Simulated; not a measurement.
**EuTiO3 under changes of volume**

One of the cells (11.909 Å³/atom); the others are scaled copies at fixed shape and fractional positions:

```xyz
5
Lattice="3.9050 0.0000 0.0000 0.0000 3.9050 0.0000 0.0000 0.0000 3.9050" Properties=species:S:1:pos:R:3 pbc="T T T"
Eu    0.0000    0.0000    0.0000
Ti    1.9525    1.9525    1.9525
O     1.9525    0.0000    1.9525
O     0.0000    1.9525    1.9525
O     1.9525    1.9525    0.0000
```

| Quantity | Value |
| --- | --- |
| Program | unnamed code |
| Functional | LDA |
| Potentials or basis | built-in PAW |
| Cutoff | 420 eV (not typed: the program's choice for these potentials) |
| k mesh | 7 × 7 × 7 |
| Occupations | fermi-dirac, width 0.05 eV |
| Spin | collinear spin, ferromagnetic start |
| Starting moments | [7.0, 1.0, 0.0, 0.0, 0.0] μB |

| volume (Å³/atom) | energy over the lowest point (meV/atom) | pressure (GPa) |
| --- | --- | --- |
| 11.195 | 0.19 | 2.4 |
| 11.433 | 0.00 | -2.0 |
| 11.671 | 6.10 | -6.0 |
| 11.909 | 17.79 | -9.5 |
| 12.148 | 34.45 | -12.7 |
| 12.386 | 55.51 | -15.5 |
| 12.624 | ? | ? |

Task: What does the run at 12.624 Å³/atom give?

Result: Energy over the lowest point 80.57 meV/atom; pressure -18.1 GPa.

Worked out: A Birch-Murnaghan fit of order 3 (a polynomial in V^(-2/3)) to the other rows has its minimum at 11.32 Å³/atom with B0 = V·E''(V) = 212 GPa and B' = 4.6. It gives 80.44 meV/atom at 12.624 Å³/atom, against the run's 80.57, and -dE/dV = -18.0 GPa, against -18.1.

Energies are extrapolated to zero smearing.

Caveats: a cell with one magnetic atom can't hold antiferromagnetic order, which such compounds often take; without U or exact exchange the f levels are misplaced, which can shift volumes; the PAW data sets come from PBE, with cores solved anew for the run's functional, which leaves a small shift of forces and pressure.

Timing: 7 timed runs behind this (LDA single point; inputs of 5 atoms) needed 4.4 to 5.4 s of wall time each (median 4.8 s), on 2 threads of Arm Neoverse V2. Launch command: `dft run input.yaml --threads 2 --pin off --max-ram 5120MiB --backend cpu --events-out ev --progress --plain --runs-dir out`. The hosts were shared, so the times are rough. The program was a development build.
